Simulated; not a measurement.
**Cl3H2NSn: one molecule under many settings**

How do the results and run time of Cl3H2NSn respond when the settings are drawn wide?

Program: an electronic-structure code, Gaussian basis. Level of theory: the settings change from run to run. These are calculated values, not measurements.

1 further run of the same task is left out (for a known fault of the program).

**1. The molecule**

The geometry comes from an earlier relaxation with PBE0-D4 in a triple-zeta def2 set; it is a stationary point, not always the lowest conformer. Sn takes a core potential in def2 sets; no spin-orbit term is included.

7 atoms, charge 0, spin multiplicity 1.

Atoms are counted from 1 here; the program's logs count them from 0.

Bond lengths: N1–Sn2 1.995 Å, N1–H6 1.013 Å, N1–H7 1.013 Å, Sn2–Cl3 2.295 Å, Sn2–Cl4 2.311 Å, Sn2–Cl5 2.295 Å. Angles: Sn2–N1–H6 112.4°, Sn2–N1–H7 112.4°, H6–N1–H7 108.5°, N1–Sn2–Cl3 108.3°, N1–Sn2–Cl4 115.7°, N1–Sn2–Cl5 108.2°, Cl3–Sn2–Cl4 107.1°, Cl3–Sn2–Cl5 110.4°, Cl4–Sn2–Cl5 107.1°.

**2. PBE/def2-TZVP**

This run has charge +1, multiplicity 2.

The input, in.yaml:

```yaml
crystal:
  periodic: [false, false, false]
  atoms:
    - {symbol: N, position_ang: [-0.485898, 0.871692, 0.936351]}
    - {symbol: Sn, position_ang: [0.372874, -0.328605, -0.405265]}
    - {symbol: Cl, position_ang: [2.079662, -1.460175, 0.630446]}
    - {symbol: Cl, position_ang: [-1.009780, -1.913285, -1.362865]}
    - {symbol: Cl, position_ang: [1.193161, 0.971588, -2.109158]}
    - {symbol: H, position_ang: [-1.231513, 1.428414, 0.535171]}
    - {symbol: H, position_ang: [-0.857206, 0.362269, 1.729720]}
basis:
  gaussian: {orbitals: def2-TZVP}
total_charge: 1
magnetization: {spin_polarized: true, initial_magnetization: 1}
hamiltonian: {xc: {name: PBE}}
output: {forces: true}
```

Command:

```
$ dft run in.yaml --threads 2 --pin off --events-out ev --progress --plain --max-ram 32768MiB --backend cpu
```

The program printed:

```text
Functional definition: PBE
  name "PBE"
  cite "Perdew, Burke & Ernzerhof, Phys. Rev. Lett. 77, 3865 (1996) doi:10.1103/PhysRevLett.77.3865"
  parent pbe
  parameter kappa = 0.804
  parameter beta = 0.06672455060314922
  exchange = pbe_x(kappa = kappa, mu = beta*pi^2/3)
  correlation = pbe_c(beta = beta)
1399 factors; their error is unknown
mean field evaluation 1: about -44883.9093 eV, gradient 6.5e1 eV
mean field evaluation 2: about -44792.8677 eV, gradient 1.2e2 eV
mean field evaluation 4: about -44896.8510 eV, gradient 2.3e1 eV
mean field evaluation 8: about -44898.3534 eV, gradient 1.7e1 eV
mean field evaluation 16: about -44900.2887 eV, gradient 6.7e0 eV
mean field evaluation 32: about -44900.6250 eV, gradient 2.0e-4 eV
mean field evaluation 64: about -44900.6285 eV, gradient 4.0e-2 eV
mean field evaluation 96: about -44900.5309 eV, gradient 1.2e0 eV
mean field evaluation 128: about -44900.5755 eV, gradient 3.1e-1 eV
mean field evaluation 160: about -44900.4542 eV, gradient 4.9e0 eV
mean field evaluation 192: about -44900.5048 eV, gradient 2.9e0 eV
mean field -44900.62866871 eV, -1650.0676688358 hartree, gradient 3.3e-6 eV, S^2 0.754013; 20 other end points of the search recorded, 0 dependent functions left out
the calculation of the forces begins
reference -44900.62871219 eV, -1650.0676704338 hartree; 41, 40 occupied and 163, 164 virtual orbitals, 1399 factors
Total energy: -44900.62871219 eV, -1650.0676704338 hartree
Atom 0 at    -0.485898     0.871692     0.936351 Å, force    -0.721724    -0.073583     0.181293 eV/Å
Atom 1 at     0.372874    -0.328605    -0.405265 Å, force     1.505055    -0.758139    -1.167257 eV/Å
Atom 2 at     2.079662    -1.460175     0.630446 Å, force     0.087633    -0.109024     0.224954 eV/Å
Atom 3 at    -1.009780    -1.913285    -1.362865 Å, force    -0.370932    -0.129644     0.016073 eV/Å
Atom 4 at     1.193161     0.971588    -2.109158 Å, force    -0.029901     0.214978    -0.156374 eV/Å
Atom 5 at    -1.231513     1.428414     0.535171 Å, force    -0.376002     0.862045    -0.013330 eV/Å
Atom 6 at    -0.857206     0.362269     1.729720 Å, force    -0.094130    -0.006633     0.914642 eV/Å
Dipole moment:    -0.695148     0.394024     0.563887 e Å
```

It took 2.7 min on 2 threads, shared host; peak memory 0.69 GiB.

Largest force 2.050 eV/Å, ⟨S²⟩ 0.754.

**3. PBE-QIDH/def2-SVP**

Options: a point charge of 1.00 e beside it, the search for lower states set to full.

Edit in.yaml of step 2 so:

```diff
@@ -11,6 +11,5 @@
 basis:
-  gaussian: {orbitals: def2-TZVP}
-total_charge: 1
-magnetization: {spin_polarized: true, initial_magnetization: 1}
-hamiltonian: {xc: {name: PBE}}
+  gaussian: {orbitals: def2-SVP, point_charges: [{charge: 1.00, position_ang: [6.343, 0.834, 0.434]}]}
+hamiltonian: {xc: {name: PBE-QIDH}}
+scf: {lower_state_search: full}
 output: {forces: true}
```

Same command.

The program printed:

```text
Functional definition: PBE-QIDH
  name "PBE-QIDH"
  cite "Brémond, Sancho-García, Pérez-Jiménez & Adamo, J. Chem. Phys. 141, 031101 (2014) doi:10.1063/1.4890314"
  cite "Perdew, Burke & Ernzerhof, Phys. Rev. Lett. 77, 3865 (1996) doi:10.1103/PhysRevLett.77.3865"
  parameter a = 3^(-1/3)
  parameter c = 1/3
  exchange = (1 - a)*pbe_x + a*exact_x
  correlation = (1 - c)*pbe_c + c*(mp2_os + mp2_ss)
1064 factors; integrals over basis functions are off by at most 9.4e-4 eV
mean field evaluation 1: about -44872.3446 eV, gradient 3.9e1 eV
mean field evaluation 2: about -44872.3593 eV, gradient 3.9e1 eV
mean field evaluation 4: about -44875.7720 eV, gradient 2.4e0 eV
mean field evaluation 8: about -44875.7909 eV, gradient 5.3e-2 eV
mean field evaluation 16: about -44875.7909 eV, gradient 1.3e-5 eV
mean field -44875.79087182 eV, -1649.1548966359 hartree, gradient 3.7e-6 eV, S^2 0.000000; 0 other end points of the search recorded, 0 dependent functions left out
20 core orbitals not correlated: weight in the atoms' cores, before any rotation towards them, 1.000 or more for the frozen orbitals, at most 0.000 for the correlated occupied ones
reference -44875.79088244 eV, -1649.1548970261 hartree; 21, 21 occupied and 63, 63 virtual orbitals, 1064 factors
second order -20.67125685 eV of doubles, -0.00000000 eV of singles
the calculation of the forces begins
Total energy: -44882.68130139 eV, -1649.4081152520 hartree
Atom 0 at    -0.485898     0.871692     0.936351 Å, force     0.187485    -0.054098    -0.018101 eV/Å
Atom 1 at     0.372874    -0.328605    -0.405265 Å, force    -0.837154     0.008504    -0.076860 eV/Å
Atom 2 at     2.079662    -1.460175     0.630446 Å, force     0.506040    -0.149077     0.197717 eV/Å
Atom 3 at    -1.009780    -1.913285    -1.362865 Å, force     0.063724    -0.020113     0.001684 eV/Å
Atom 4 at     1.193161     0.971588    -2.109158 Å, force     0.260300     0.165928    -0.176504 eV/Å
Atom 5 at    -1.231513     1.428414     0.535171 Å, force    -0.070127     0.087122    -0.019827 eV/Å
Atom 6 at    -0.857206     0.362269     1.729720 Å, force    -0.051378    -0.010415     0.102812 eV/Å
Dipole moment:    -0.664523     0.154201     0.262140 e Å
```

It took 15 s on 2 threads, shared host.

Largest force 0.841 eV/Å, dipole 3.51 D.

**4. B3LYP/x2c-TZVPPall**

Options: a grid of angular degree 11.

Edit in.yaml of step 3 so:

```diff
@@ -11,5 +11,3 @@
 basis:
-  gaussian: {orbitals: def2-SVP, point_charges: [{charge: 1.00, position_ang: [6.343, 0.834, 0.434]}]}
-hamiltonian: {xc: {name: PBE-QIDH}}
-scf: {lower_state_search: full}
-output: {forces: true}
+  gaussian: {orbitals: x2c-TZVPPall, final_grid: {core_spheres: 5, valence_spheres: 4, degree: 11}}
+hamiltonian: {xc: {name: B3LYP}}
```

Launched as before.

The program printed:

```text
Functional definition: B3LYP
  name "B3LYP"
  cite "Stephens, Devlin, Chabalowski & Frisch, J. Phys. Chem. 98, 11623 (1994) doi:10.1021/j100096a001"
  cite "Becke, Phys. Rev. A 38, 3098 (1988) doi:10.1103/PhysRevA.38.3098"
  cite "Lee, Yang & Parr, Phys. Rev. B 37, 785 (1988) doi:10.1103/PhysRevB.37.785"
  cite "Vosko, Wilk & Nusair, Can. J. Phys. 58, 1200 (1980) doi:10.1139/p80-159"
  parameter a0 = 0.2
  parameter ax = 0.72
  parameter ac = 0.81
  exchange = (1 - a0 - ax)*slater_x + ax*b88_x + a0*exact_x
  correlation = (1 - ac)*vwn_rpa_c + ac*lyp_c
1805 factors; their error is unknown
mean field evaluation 1: about -207282.5110 eV, gradient 6.8e1 eV
mean field evaluation 2: about -207252.0176 eV, gradient 1.2e2 eV
mean field evaluation 4: about -207291.1283 eV, gradient 9.3e0 eV
mean field evaluation 8: about -207291.3076 eV, gradient 1.2e0 eV
mean field evaluation 16: about -207291.7185 eV, gradient 1.1e-3 eV
mean field -207291.71850609 eV, -7617.8301477256 hartree, gradient 7.7e-5 eV, S^2 0.000000; 0 other end points of the search recorded, 0 dependent functions left out
reference -207291.71892019 eV, -7617.8301629433 hartree; 55, 55 occupied and 190, 190 virtual orbitals, 1805 factors
Total energy: -207291.71892019 eV, -7617.8301629433 hartree
Relativity: scalar
```

It took 12 s on 2 threads, shared host; peak memory 0.87 GiB.

**5. B3LYP5/def2-SVPD**

Options: charge +1, multiplicity 2, coordinates scaled by 0.96.

The input, in.yaml:

```yaml
crystal:
  periodic: [false, false, false]
  atoms:
    - {symbol: N, position_ang: [-0.466463, 0.836825, 0.898897]}
    - {symbol: Sn, position_ang: [0.357959, -0.315461, -0.389055]}
    - {symbol: Cl, position_ang: [1.996476, -1.401768, 0.605228]}
    - {symbol: Cl, position_ang: [-0.969389, -1.836754, -1.308350]}
    - {symbol: Cl, position_ang: [1.145434, 0.932725, -2.024792]}
    - {symbol: H, position_ang: [-1.182252, 1.371277, 0.513764]}
    - {symbol: H, position_ang: [-0.822918, 0.347779, 1.660531]}
basis:
  gaussian: {orbitals: def2-SVPD}
total_charge: 1
magnetization: {spin_polarized: true, initial_magnetization: 1}
hamiltonian: {xc: {name: B3LYP5}}
output: {forces: true}
```

The command is unchanged.

The program printed:

```text
Functional definition: B3LYP5
  name "B3LYP5"
  cite "Stephens, Devlin, Chabalowski & Frisch, J. Phys. Chem. 98, 11623 (1994) doi:10.1021/j100096a001"
  cite "Becke, Phys. Rev. A 38, 3098 (1988) doi:10.1103/PhysRevA.38.3098"
  cite "Lee, Yang & Parr, Phys. Rev. B 37, 785 (1988) doi:10.1103/PhysRevB.37.785"
  cite "Vosko, Wilk & Nusair, Can. J. Phys. 58, 1200 (1980) doi:10.1139/p80-159"
  parameter a0 = 0.2
  parameter ax = 0.72
  parameter ac = 0.81
  exchange = (1 - a0 - ax)*slater_x + ax*b88_x + a0*exact_x
  correlation = (1 - ac)*vwn5_c + ac*lyp_c
1513 factors; integrals over basis functions are off by at most 8.4e-4 eV
mean field evaluation 1: about -44884.8877 eV, gradient 5.2e1 eV
mean field evaluation 2: about -44837.9006 eV, gradient 9.3e1 eV
mean field evaluation 4: about -44893.1655 eV, gradient 2.3e1 eV
mean field evaluation 8: about -44896.4854 eV, gradient 1.8e0 eV
mean field evaluation 16: about -44896.5491 eV, gradient 9.8e-3 eV
mean field evaluation 32: about -44896.5491 eV, gradient 6.8e-5 eV
mean field evaluation 64: about -44896.5307 eV, gradient 4.9e-1 eV
mean field evaluation 96: about -44896.3540 eV, gradient 3.8e0 eV
mean field -44896.54913937 eV, -1649.9177488979 hartree, gradient 2.1e-7 eV, S^2 0.758980; 10 other end points of the search recorded, 0 dependent functions left out
the calculation of the forces begins
reference -44896.54941627 eV, -1649.9177590737 hartree; 41, 40 occupied and 108, 109 virtual orbitals, 1513 factors
Total energy: -44896.54941627 eV, -1649.9177590737 hartree
Atom 0 at    -0.466463     0.836825     0.898897 Å, force    -0.277448     1.133124     1.106852 eV/Å
Atom 1 at     0.357959    -0.315461    -0.389055 Å, force     2.453093    -1.326667    -1.968299 eV/Å
Atom 2 at     1.996476    -1.401768     0.605228 Å, force     1.784136    -1.237005     1.393247 eV/Å
Atom 3 at    -0.969389    -1.836754    -1.308350 Å, force    -2.007414    -1.660021    -0.821252 eV/Å
Atom 4 at     1.145434     0.932725    -2.024792 Å, force     0.732859     1.638421    -1.847118 eV/Å
Atom 5 at    -1.182252     1.371277     0.513764 Å, force    -1.887367     2.281113    -0.671131 eV/Å
Atom 6 at    -0.822918     0.347779     1.660531 Å, force    -0.797859    -0.828967     2.807700 eV/Å
Dipole moment:    -0.852918     0.475956     0.695276 e Å
```

Run time: 80 s. Hardware: 2 threads, shared host; peak memory 0.8 GiB.

Largest force 3.413 eV/Å, ⟨S²⟩ 0.759.

[end of part 1 of 2]
